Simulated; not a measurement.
# CdTe (P3_121): energy and pressure against volume, part 3 of 4

How does CdTe (P3_121) respond to strong compression and slight expansion?

DFT r²SCAN, scalar-relativistic, plane waves, PAW. The steps go on from the part before.

### 4 Volume × 0.92

Input file input.yaml:

```yaml
crystal:
  lattice:
    - [4.4231829981, 0.0, 0.0]
    - [-2.211591499, 3.8305888419, 0.0]
    - [0.0, 0.0, 10.2305241811]
  atoms:
    - { symbol: Cd, position: [0.0, 0.4945464073, 0.6666666667] }
    - { symbol: Cd, position: [0.5054535927, 0.5054535927, 0.0] }
    - { symbol: Cd, position: [0.4945464073, 0.0, 0.3333333333] }
    - { symbol: Te, position: [0.0, 0.4971690926, 0.1666666667] }
    - { symbol: Te, position: [0.5028309074, 0.5028309074, 0.5] }
    - { symbol: Te, position: [0.4971690926, 0.0, 0.8333333333] }
basis:
  ecutwfc: 500
  ecutrho_ratio: 4
kpoints:
  mp_grid: { grid: [8, 8, 4] }
hamiltonian:
  xc: r2scan
scf:
  occupations: { method: gaussian, width: 0.05 }
output:
  forces: true
  stress: true
  eigenvalues: true
relax:
  f_tol: 0.01
  max_steps: 40
  cell: { stress_tol: 0.1, fix: [volume] }
```

Launch:

```console
> dft run input.yaml --threads 4 --pin off --max-ram 10240MiB --backend cpu --events-out ev --progress --plain --runs-dir out
```

What it wrote:

```text
Warning: RAYON_NUM_THREADS=4 ignored (pool sized by the plan → 4); use --threads N
Engine: dft, aarch64-unknown-linux-gnu
Pseudopotentials: kind: paw
Pseudopotential: Cd, paw, valence charge 20, recommended cutoff 500 eV (meta_gga), Cd.paw
Pseudopotential: Te, paw, valence charge 16, recommended cutoff 500 eV (meta_gga), Te.paw
Functional definition: r2SCAN
  parameter k0 = 0.174
  parameter k1 = 0.065
  parameter a1 = 4.9479
  exchange = r2scan_x(k0 = k0, k1 = k1, a1 = a1)
  correlation = r2scan_c
Crystal: 6 atoms, lattice volume = 173.340 Å³
Basis set: ecut = 500 eV, 4381 PW (Γ), exchange–correlation on 144×144×300 points (64 copies of the dense FFT grid, shifted against one another)
Bands: 65, of which v1, the nominal top of the filled ones, is band 54 counted from 1 (53 counted from 0)
Symmetry: 6 space group operations
Space group: P3121 (ITA 152), of the structure as read, at distance tolerance 5.6e-5 Å
k-points: 35 of 256 (time reversal used)
Non-local potential: Cd, projectors of the file, l = 0: 3, l = 1: 2, l = 2: 2, l = 3: 1
Non-local potential: Te, projectors of the file, l = 0: 2, l = 1: 2, l = 2: 2, l = 3: 2
PAW form: soft (Blöchl's): semilocal exchange-correlation on the pseudo side does not see the compensation charge
PAW frozen core: Cd, regenerated for the run's functional (the file was generated under x = pbe(κ = 0.804, μ = 0.2195149727645171), c = pbe(β = 0.06672455060314922))
PAW frozen core: Te, regenerated for the run's functional (the file was generated under x = pbe(κ = 0.804, μ = 0.2195149727645171), c = pbe(β = 0.06672455060314922))
PAW one-centre angular grid: Cd, 590 points (default); XC on 160 Gauss nodes
PAW one-centre angular grid: Te, 590 points (default); XC on 160 Gauss nodes
Initial density: superposition of atomic densities (neutral atoms: chi_scale 0, normalization atom), corrected by the library's trained network
Initial wavefunctions: pseudopotential atomic-orbital guess
Functional: x = r2scan, c = r2scan; τ floored in thin density (d = 2e-4 eV/Å³)
SCF iter   1: F=—  HF=-45791.604118 eV  |F-HF|=—  |Δ(HF+E_count)|=         —  Δρ=4.80e-3  dr2=2.19e-2  dr2_τ=3.20e-2  ethr=1.77e-3  ⟨swp⟩=7.5  Hψ=9035  notcnv=0  defer=42
preconditioner: auto → Resta (q_TF=auto, 2.521 Å⁻¹)  ε∞=3.9  [insulator: Δε(μ)=0.828 eV  Ē_g=12.143 eV  σ=0.050 eV  W_gap=1.00  n_scr=50 (ndim 8)  ℏωp=20.7 eV  f_vac=0.014  D(μ)=0.00/eV (n_scr^D=0)  ε∞_Penn≈3.9]
SCF iter   2: F=—  HF=-45791.632709 eV  |F-HF|=—  |Δ(HF+E_count)|=   2.86e-2  Δρ=2.70e-3  dr2=5.82e-3  dr2_τ=1.05e-3  ethr=2.03e-5  ⟨swp⟩=2.0  Hψ=3796  notcnv=0  defer=159
SCF iter   3: F=—  HF=-45791.635609 eV  |F-HF|=—  |Δ(HF+E_count)|=   2.90e-3  Δρ=5.48e-4  dr2=4.49e-4  dr2_τ=1.81e-5  ethr=5.39e-6  ⟨swp⟩=2.9  Hψ=3871  notcnv=0  defer=159
SCF iter   4: F=—  HF=-45791.635762 eV  |F-HF|=—  |Δ(HF+E_count)|=   1.53e-4  Δρ=1.04e-4  dr2=1.63e-5  dr2_τ=8.43e-7  ethr=4.16e-7  ⟨swp⟩=2.0  Hψ=3061  notcnv=0  defer=159
SCF iter   5: F=—  HF=-45791.635721 eV  |F-HF|=—  |Δ(HF+E_count)|=   4.10e-5  Δρ=4.07e-5  dr2=2.41e-6  dr2_τ=1.13e-7  ethr=1.51e-8  ⟨swp⟩=2.0  Hψ=3586  notcnv=0  defer=159
SCF iter   6: F=-45791.635723 eV  HF=-45791.635723 eV  |F-HF|=1.01e-7  |Δ(HF+E_count)|=   2.40e-6  Δρ=6.66e-6  dr2=7.75e-8  dr2_τ=1.60e-9  ethr=9.26e-11  ⟨swp⟩=10.3  Hψ=11665  notcnv=0
SCF 1 converged in 6 iterations: F = -45791.635723 eV  dr2 = 7.75e-8
relax step   1: F+E_penalty+E_count = -45791.63572337 eV  Δ(F+E_penalty+E_count) = +0.000e0 eV  max|allowed force component| = 1.142e-2 eV/Å  Δτ_max = 0.0000 Å  P = +4.650 GPa  Ω = 173.340 Å³  fix = [volume]  reactions: volume +4.650 GPa  (6 SCF iters, dr2 threshold 1.00e-7 eV, accepted)
[... 12 lines left out ...]
relax step   2: F+E_penalty+E_count = -45791.63681187 eV  Δ(F+E_penalty+E_count) = -1.089e-3 eV  max|allowed force component| = 1.451e-2 eV/Å  Δτ_max = 0.0074 Å  P = +4.600 GPa  Ω = 173.340 Å³  fix = [volume]  reactions: volume +4.600 GPa  (6 SCF iters, dr2 threshold 9.95e-8 eV, accepted)
[... 22 lines left out ...]
relax step   4: F+E_penalty+E_count = -45791.65741825 eV  Δ(F+E_penalty+E_count) = -2.029e-2 eV  max|allowed force component| = 4.862e-2 eV/Å  Δτ_max = 0.1812 Å  P = +4.066 GPa  Ω = 173.340 Å³  energy of the carried Pulay correction = -8.024e-18 eV  fix = [volume]  reactions: volume +4.066 GPa  (9 SCF iters, dr2 threshold 1.11e-8 eV, accepted)
[... 23 lines left out ...]
relax step   6: F+E_penalty+E_count = -45791.66771925 eV  Δ(F+E_penalty+E_count) = +1.469e-3 eV  max|allowed force component| = 8.541e-2 eV/Å  Δτ_max = 0.0619 Å  P = +3.462 GPa  Ω = 173.340 Å³  energy of the carried Pulay correction = -2.407e-17 eV  fix = [volume]  (7 SCF iters, dr2 threshold 1.82e-7 eV, rejected (line search))
[... 24 lines left out ...]
relax step   8: F+E_penalty+E_count = -45791.67172557 eV  Δ(F+E_penalty+E_count) = +7.246e-6 eV  max|allowed force component| = 3.022e-3 eV/Å  Δτ_max = 0.0000 Å  P = +3.176 GPa  Ω = 173.340 Å³  fix = [volume]  reactions: volume +3.176 GPa  stress off target by 8.65e-3 GPa on what of the cell is left free  SCF on the basis re-selected at this cell (its energy is not comparable with the rows above)  (4 SCF iters)
[... 1 line left out ...]
SCF converged after 4 iterations
Free energy (F): -45791.671726 eV
Harris-Foulkes:  -45791.671726 eV  (|F-HF|=5.82e-11)
Internal energy: -45791.671726 eV  (E = F + TS)
E sigma→0 (E₀):  -45791.671726 eV
Fermi energy:    10.265284 eV
--- Per-component energies (eV) ---
  E_band       = -2244.654491
  E_kinetic    = 2060.596742
  E_local      = -14267.952487  (includes V_loc(G=0)·N_el)
  E_nonlocal   = -827.094296
  E_hartree    = 7325.983781
  E_xc         = -852.337365
  E_vxc        = -1074.803068  (∫ρ·V_xc dr)
  E_paw        = -26378.496916  (= ΣΔE_a)
  E_vpaw       = -2859.606848  (= ΣTr[D̂ρ^β])
  E_aug_tail   = -0.000098  (compensation charges beyond the density's cutoff)
  E_vtau       = 72.238172  (kinetic-family band-sum trace: ∫τ·v_τ [+ j·A + Jᵃ·Aᵃ] dr)
  E_ewald      = -12851.531341
  E_core_change = -0.839746  (= ΣΔE_core)
  E_smearing   = -0.000000  (= −TS)
  E_closure    = 0.000000  (closes the sum)
  Σ components = -45791.671726   (vs F -45791.671726, Δ=0.00e0)
--- Forces (eV/Å), atoms counted from 1 ---
  atom   1  Cd    -0.00151084     0.00261684     0.00000000
  atom   2  Cd    -0.00151084    -0.00261684    -0.00000000
  atom   3  Cd     0.00302167    -0.00000000    -0.00000000
  atom   4  Te    -0.00091668     0.00158773    -0.00000000
  atom   5  Te    -0.00091668    -0.00158773     0.00000000
  atom   6  Te     0.00183336    -0.00000000     0.00000000
  max |Σ_I F_I| component: 1.65e-17 eV/Å
--- Stress (GPa, compression-positive) ---
        3.171998      -0.000000      -0.000000
        0.000000       3.171998       0.000000
       -0.000000       0.000000       3.184976
  P = ⅓ Tr σ = 3.1763 GPa (31.763 kbar)
--- Band table (eV; the first three rows and the last of 35) ---
[... 4 lines left out ...]
--- Relaxed structure (7 steps of the walk, 6 accepted, 1 SCFs on fresh bases) ---
  F+E_penalty+E_count = -45791.67172557 eV   max|allowed force component| = 3.022e-3 eV/Å   (the final SCF, on the basis selected at the relaxed cell)
  cell:  # Å, volume = 173.3398 Å³
    - [4.403399587334044, -2.873827542566806e-11, -9.727204836256813e-33]
    - [-2.2016997936421334, 3.813455905659565, -1.2910610241298762e-32]
    - [-2.249836923692762e-32, -4.7470381164826325e-32, 10.322657231085207]
  atoms:
    - { symbol: Cd, position: [-8.326672684688673e-17, 0.41353748191940526, 0.6666666666666666] }
    - { symbol: Cd, position: [0.5864625180805945, 0.5864625180805946, -2.196288507486986e-35] }
    - { symbol: Cd, position: [0.4135374819194054, 7.764428671398834e-18, 0.3333333333333333] }
    - { symbol: Te, position: [-1.1102230246251565e-16, 0.4505859004708595, 0.16666666666666663] }
    - { symbol: Te, position: [0.5494140995291403, 0.5494140995291403, 0.49999999999999994] }
    - { symbol: Te, position: [0.45058590047085967, 5.829617021003676e-18, 0.8333333333333334] }
```

Wall time 2.2 min (4 threads of Arm Neoverse V2, shared host); peak memory 1.1 GiB.

How the relaxation went:

```csv
step,energy from step 1 (meV/atom),largest force component (eV/Å),pressure (GPa),volume (Å³/atom)
1,0.0,0.011,4.65,28.890
2,-0.2,0.015,4.60,28.890
3,-0.2,0.013,4.59,28.890
4,-3.6,0.049,4.07,28.890
5,-5.6,0.054,2.88,28.890
6,-5.3,0.085,3.46,28.890
7,-6.0,0.003,3.18,28.890
8,-6.0,0.003,3.18,28.890
```

Step 1 is the start. Step 6 was tried and not accepted. Step 8 repeats the geometry before it on a plane-wave basis chosen anew for the final cell, which leaves the energy as it was. The run keeps the 6 symmetry operations that it found, so it can't reach a distortion that breaks them.

Result: volume 28.890 Å³/atom, pressure 3.18 GPa, mesh gap 1.06 eV.

### 5 Volume × 0.88

Input file input.yaml:

```yaml
crystal:
  lattice:
    - [4.3386343031, 0.0, 0.0]
    - [-2.1693171515, 3.7573675243, 0.0]
    - [0.0, 0.0, 10.1708313938]
  atoms:
    - { symbol: Cd, position: [0.0, 0.4135374819, 0.6666666667] }
    - { symbol: Cd, position: [0.5864625181, 0.5864625181, 0.0] }
    - { symbol: Cd, position: [0.4135374819, 0.0, 0.3333333333] }
    - { symbol: Te, position: [0.0, 0.4505859005, 0.1666666667] }
    - { symbol: Te, position: [0.5494140995, 0.5494140995, 0.5] }
    - { symbol: Te, position: [0.4505859005, 0.0, 0.8333333333] }
basis:
  ecutwfc: 500
  ecutrho_ratio: 4
kpoints:
  mp_grid: { grid: [8, 8, 4] }
hamiltonian:
  xc: r2scan
scf:
  occupations: { method: gaussian, width: 0.05 }
output:
  forces: true
  stress: true
  eigenvalues: true
relax:
  f_tol: 0.01
  max_steps: 40
  cell: { stress_tol: 0.1, fix: [volume] }
```

Launch:

```console
> dft run input.yaml --threads 4 --pin off --max-ram 10240MiB --backend cpu --events-out ev --progress --plain --runs-dir out
```

What it wrote:

```text
Warning: RAYON_NUM_THREADS=4 ignored (pool sized by the plan → 4); use --threads N
Engine: dft, aarch64-unknown-linux-gnu
Pseudopotentials: kind: paw
Pseudopotential: Cd, paw, valence charge 20, recommended cutoff 500 eV (meta_gga), Cd.paw
Pseudopotential: Te, paw, valence charge 16, recommended cutoff 500 eV (meta_gga), Te.paw
Functional definition: r2SCAN
  parameter k0 = 0.174
  parameter k1 = 0.065
  parameter a1 = 4.9479
  exchange = r2scan_x(k0 = k0, k1 = k1, a1 = a1)
  correlation = r2scan_c
Crystal: 6 atoms, lattice volume = 165.803 Å³
Basis set: ecut = 500 eV, 4159 PW (Γ), exchange–correlation on 128×128×300 points (64 copies of the dense FFT grid, shifted against one another)
Bands: 65, of which v1, the nominal top of the filled ones, is band 54 counted from 1 (53 counted from 0)
Symmetry: 6 space group operations
Space group: P3121 (ITA 152), of the structure as read, at distance tolerance 5.5e-5 Å
k-points: 35 of 256 (time reversal used)
Non-local potential: Cd, projectors of the file, l = 0: 3, l = 1: 2, l = 2: 2, l = 3: 1
Non-local potential: Te, projectors of the file, l = 0: 2, l = 1: 2, l = 2: 2, l = 3: 2
PAW form: soft (Blöchl's): semilocal exchange-correlation on the pseudo side does not see the compensation charge
PAW frozen core: Cd, regenerated for the run's functional (the file was generated under x = pbe(κ = 0.804, μ = 0.2195149727645171), c = pbe(β = 0.06672455060314922))
PAW frozen core: Te, regenerated for the run's functional (the file was generated under x = pbe(κ = 0.804, μ = 0.2195149727645171), c = pbe(β = 0.06672455060314922))
PAW one-centre angular grid: Cd, 590 points (default); XC on 160 Gauss nodes
PAW one-centre angular grid: Te, 590 points (default); XC on 160 Gauss nodes
Initial density: superposition of atomic densities (neutral atoms: chi_scale 0, normalization atom), corrected by the library's trained network
Initial wavefunctions: pseudopotential atomic-orbital guess
Functional: x = r2scan, c = r2scan; τ floored in thin density (d = 2e-4 eV/Å³)
SCF iter   1: F=—  HF=-45791.416466 eV  |F-HF|=—  |Δ(HF+E_count)|=         —  Δρ=5.08e-3  dr2=2.42e-2  dr2_τ=3.18e-2  ethr=1.77e-3  ⟨swp⟩=6.9  Hψ=8706  notcnv=0  defer=43
preconditioner: auto → Resta (q_TF=auto, 2.540 Å⁻¹)  ε∞=4.0  [insulator: Δε(μ)=1.097 eV  Ē_g=12.231 eV  σ=0.050 eV  W_gap=1.00  n_scr=50 (ndim 8)  ℏωp=21.2 eV  f_vac=0.022  D(μ)=0.00/eV (n_scr^D=0)  ε∞_Penn≈4.0]
SCF iter   2: F=—  HF=-45791.450747 eV  |F-HF|=—  |Δ(HF+E_count)|=   3.43e-2  Δρ=2.89e-3  dr2=7.14e-3  dr2_τ=1.13e-3  ethr=2.24e-5  ⟨swp⟩=2.0  Hψ=3793  notcnv=0  defer=162
SCF iter   3: F=—  HF=-45791.454065 eV  |F-HF|=—  |Δ(HF+E_count)|=   3.32e-3  Δρ=5.71e-4  dr2=4.84e-4  dr2_τ=2.19e-5  ethr=6.61e-6  ⟨swp⟩=2.0  Hψ=3058  notcnv=0  defer=162
SCF iter   4: F=—  HF=-45791.454241 eV  |F-HF|=—  |Δ(HF+E_count)|=   1.76e-4  Δρ=1.13e-4  dr2=1.74e-5  dr2_τ=8.97e-7  ethr=4.48e-7  ⟨swp⟩=2.0  Hψ=3435  notcnv=0  defer=162
SCF iter   5: F=—  HF=-45791.454293 eV  |F-HF|=—  |Δ(HF+E_count)|=   5.22e-5  Δρ=4.21e-5  dr2=2.38e-6  dr2_τ=1.15e-7  ethr=1.61e-8  ⟨swp⟩=2.0  Hψ=3583  notcnv=0  defer=162
SCF iter   6: F=-45791.454296 eV  HF=-45791.454296 eV  |F-HF|=5.32e-8  |Δ(HF+E_count)|=   2.52e-6  Δρ=6.64e-6  dr2=9.40e-8  dr2_τ=1.80e-9  ethr=9.26e-11  ⟨swp⟩=10.3  Hψ=12119  notcnv=0
SCF 1 converged in 6 iterations: F = -45791.454296 eV  dr2 = 9.40e-8
relax step   1: F+E_penalty+E_count = -45791.45429565 eV  Δ(F+E_penalty+E_count) = +0.000e0 eV  max|allowed force component| = 1.449e-1 eV/Å  Δτ_max = 0.0000 Å  P = +6.187 GPa  Ω = 165.803 Å³  fix = [volume]  reactions: volume +6.187 GPa  (6 SCF iters, dr2 threshold 1.00e-7 eV, accepted)
[... 13 lines left out ...]
relax step   2: F+E_penalty+E_count = -45791.47544635 eV  Δ(F+E_penalty+E_count) = -2.115e-2 eV  max|allowed force component| = 1.044e-1 eV/Å  Δτ_max = 0.0738 Å  P = +5.303 GPa  Ω = 165.803 Å³  energy of the carried Pulay correction = -2.452e-17 eV  fix = [volume]  reactions: volume +5.303 GPa  (7 SCF iters, dr2 threshold 6.00e-7 eV, accepted)
[... 21 lines left out ...]
relax step   4: F+E_penalty+E_count = -45791.49205293 eV  Δ(F+E_penalty+E_count) = -2.887e-3 eV  max|allowed force component| = 7.333e-3 eV/Å  Δτ_max = 0.0415 Å  P = +4.403 GPa  Ω = 165.803 Å³  energy of the carried Pulay correction = +1.634e-17 eV  fix = [volume]  reactions: volume +4.403 GPa  (7 SCF iters, dr2 threshold 1.69e-7 eV, accepted)
[... 8 lines left out ...]
relax step   5: F+E_penalty+E_count = -45791.49207917 eV  Δ(F+E_penalty+E_count) = -2.625e-5 eV  max|allowed force component| = 7.325e-3 eV/Å  Δτ_max = 0.0000 Å  P = +4.403 GPa  Ω = 165.803 Å³  fix = [volume]  reactions: volume +4.403 GPa  stress off target by 6.47e-5 GPa on what of the cell is left free  SCF on the basis re-selected at this cell (its energy is not comparable with the rows above)  (4 SCF iters)
[... 1 line left out ...]
SCF converged after 4 iterations
Free energy (F): -45791.492079 eV
Harris-Foulkes:  -45791.492079 eV  (|F-HF|=1.53e-10)
Internal energy: -45791.492079 eV  (E = F + TS)
E sigma→0 (E₀):  -45791.492079 eV
Fermi energy:    10.687567 eV
--- Per-component energies (eV) ---
  E_band       = -2173.906817
  E_kinetic    = 2062.269290
  E_local      = -13800.031911  (includes V_loc(G=0)·N_el)
  E_nonlocal   = -826.856945
  E_hartree    = 7127.038357
  E_xc         = -853.201323
  E_vxc        = -1075.772634  (∫ρ·V_xc dr)
  E_paw        = -26378.557324  (= ΣΔE_a)
  E_vpaw       = -2859.687408  (= ΣTr[D̂ρ^β])
  E_aug_tail   = -0.000098  (compensation charges beyond the density's cutoff)
  E_vtau       = 72.095756  (kinetic-family band-sum trace: ∫τ·v_τ [+ j·A + Jᵃ·Aᵃ] dr)
  E_ewald      = -13121.312379
  E_core_change = -0.839746  (= ΣΔE_core)
  E_smearing   = -0.000000  (= −TS)
  E_closure    = -0.000000  (closes the sum)
  Σ components = -45791.492079   (vs F -45791.492079, Δ=0.00e0)
--- Forces (eV/Å), atoms counted from 1 ---
  atom   1  Cd    -0.00157669     0.00273091     0.00000000
  atom   2  Cd    -0.00157669    -0.00273091     0.00000000
  atom   3  Cd     0.00315338    -0.00000000     0.00000000
  atom   4  Te     0.00366227    -0.00634324     0.00000000
  atom   5  Te     0.00366227     0.00634324    -0.00000000
  atom   6  Te    -0.00732454     0.00000000    -0.00000000
  max |Σ_I F_I| component: 3.30e-17 eV/Å
--- Stress (GPa, compression-positive) ---
        4.403086      -0.000000      -0.000000
       -0.000000       4.403086      -0.000000
       -0.000000      -0.000000       4.403183
  P = ⅓ Tr σ = 4.4031 GPa (44.031 kbar)
--- Band table (eV; the first three rows and the last of 35) ---
[... 4 lines left out ...]
--- Relaxed structure (4 steps of the walk, 4 accepted, 1 SCFs on fresh bases) ---
  F+E_penalty+E_count = -45791.49207917 eV   max|allowed force component| = 7.325e-3 eV/Å   (the final SCF, on the basis selected at the relaxed cell)
  cell:  # Å, volume = 165.8033 Å³
    - [4.316505926169738, -2.872035041417275e-11, -7.097998768216632e-34]
    - [-2.1582529630599963, 3.73820378766343, 6.326317265918286e-33]
    - [-1.663946386259571e-33, 1.616405060937869e-32, 10.27537932466763]
  atoms:
    - { symbol: Cd, position: [-1.1843487480085633e-33, 0.3781831661765867, 0.6666666666666667] }
    - { symbol: Cd, position: [0.6218168338234134, 0.6218168338234132, -2.5247755007340487e-35] }
    - { symbol: Cd, position: [0.3781831661765867, 3.4362005751551253e-19, 0.33333333333333337] }
    - { symbol: Te, position: [-5.551115123125783e-17, 0.4238971603434602, 0.16666666666666666] }
    - { symbol: Te, position: [0.5761028396565395, 0.5761028396565396, 0.5] }
    - { symbol: Te, position: [0.4238971603434603, 1.82314133025571e-20, 0.8333333333333335] }
```

It took 75 s on 4 threads of Arm Neoverse V2, shared host; peak memory 1 GiB.

Step by step:

```
step  energy from step 1 (meV/atom)  largest force component (eV/Å)  pressure (GPa)  volume (Å³/atom)
   1                            0.0                           0.145            6.19            27.634
   2                           -3.5                           0.104            5.30            27.634
   3                           -5.8                           0.052            4.59            27.634
   4                           -6.3                           0.007            4.40            27.634
   5                           -6.3                           0.007            4.40            27.634
```

Step 1 is the start. Step 5 repeats the geometry before it on a plane-wave basis chosen anew for the final cell, which leaves the energy as it was.

This gives: volume 27.634 Å³/atom, pressure 4.40 GPa, gap on the mesh 0.65 eV.

[end of part 3 of 4]
